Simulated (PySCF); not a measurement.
**Ethylbenzene (C8H10): geometry, NMR shifts and spin-spin couplings**

What NMR shifts and spin-spin couplings should Ethylbenzene (C8H10) (`CCc1ccccc1`) show?

Computed with PySCF 2.14.0, with density-fitted response routines of our own, on a single molecule in the gas phase. Atoms count from 0, in the outputs and in this text.

## (1) The molecule as given

18 atoms, charge 0, multiplicity 1; geometry from: MMFF94s.

Bonds of the start (Å): C0–C1 1.52, C1–C2 1.51, C2–C3 1.40, C3–C4 1.40, C4–C5 1.39, C5–C6 1.39, C6–C7 1.40, C7–C2 1.40, C0–H8 1.09, C0–H9 1.10, C0–H10 1.10, C1–H11 1.10, C1–H12 1.10, C3–H13 1.09, C4–H14 1.09, C5–H15 1.09, C6–H16 1.09, C7–H17 1.09.

## (2) Geometry optimisation at PBE0-D3(BJ)/def2-SVP

Job settings and geometry (Å):

```
{"job": {"xc": "PBE0", "basis": "def2-SVP", "d3": "d3bj", "grid": 1, "kind": "geom"}, "charge": 0, "multiplicity": 1}
C     -2.421548    -0.461591    -0.634818
C     -1.658659     0.131874     0.539592
C     -0.171219     0.137005     0.296755
C      0.613538    -0.962799     0.668334
C      1.988637    -0.963991     0.428541
C      2.590780     0.130935    -0.188455
C      1.818371     1.227014    -0.568086
C      0.443142     1.229892    -0.329058
H     -3.496933    -0.452419    -0.430925
H     -2.245304     0.109628    -1.552600
H     -2.120374    -1.498013    -0.821363
H     -1.881659    -0.435657     1.451314
H     -2.005294     1.155370     0.727634
H      0.156744    -1.826123     1.146660
H      2.589635    -1.820508     0.722058
H      3.661221     0.129135    -0.375289
H      2.286527     2.079942    -1.052147
H     -0.147606     2.090309    -0.634812
```

**Question.** This job is followed by: GIAO PBE0/pcSseg-1 NMR shielding, non-relativistic, gas phase; B3LYP/pcJ-1 indirect spin-spin coupling, non-relativistic, gas phase. What will the session give for the following? point group; rotational constants (main isotopes); ¹³C shifts against TMS (PBE0/pcSseg-1, means over atoms taken as alike); ¹H shifts against TMS (PBE0/pcSseg-1, means over atoms taken as alike); largest coupling of the table (B3LYP/pcJ-1).

**Answer**, as computed:

| quantity | value |
| --- | --- |
| point group | Cs |
| rotational constants (main isotopes) | 4.53, 1.47, 1.22 GHz |
| ¹³C shifts against TMS (PBE0/pcSseg-1, means over atoms taken as alike) | 150.5, 134.1, 134.0, 131.3, 33.5, 21.3 ppm |
| ¹H shifts against TMS (PBE0/pcSseg-1, means over atoms taken as alike) | 7.42, 7.30, 7.30, 2.47, 1.14 ppm |
| measured, and computed on the same scale | C1 δ 29.1, 33.5; C0 δ 15.8, 21.3; H11 δ 2.63, 2.47; H8 δ 1.21, 1.14 ppm |
| largest coupling of the table (B3LYP/pcJ-1) | ¹J(C,H) C5–H15, 166.7 Hz |

What this shows: The optimisation took 4 steps and gained 0.014 eV; among the close pairs (by a distance rule), C3–H13 changed most, from 1.088 to 1.094 Å. 2 measured ¹³C shifts can be compared: mean absolute error 5.0 ppm, mean signed error +5.0 ppm. Against the measured ¹H shifts the unscaled results are off by 0.11 ppm on average (signed mean -0.11, 2 signals). Vibration, temperature and solvent are missing from the calculation, and it holds one conformer, so part of the miss against the measured shifts is not the functional's. NICS(1)zz of -29 ppm above the planar ring from C2 marks a diatropic (aromatic) ring current. Of the pairs tabulated at B3LYP/pcJ-1, C5–H15 couples most strongly (166.7 Hz; Fermi contact 165.5 Hz). Couplings across rotatable bonds belong to this one conformer; where others are populated, the observed values are averages.

**Sources of the measured values.**

Pretsch, Buehlmann, Badertscher, Structure Determination of Organic Compounds, 4th ed. (2009) reports, for a solution: ¹³C shift of C1 against TMS 29.1 ppm; ¹³C shift of C0 against TMS 15.8 ppm; ¹H shift of H11, H12 against TMS 2.63 ppm; ¹H shift of H8, H9, H10 against TMS 1.21 ppm.

Wall-clock times with 18 atoms in the input: PBE0/pcSseg-1 NMR shielding, 18 s; PBE0-D3(BJ)/def2-SVP geometry optimisation, 39 s; B3LYP/pcJ-1 indirect spin-spin coupling, 48 s. They ran on one thread (processor not recorded). Each time covers all that its run computed.
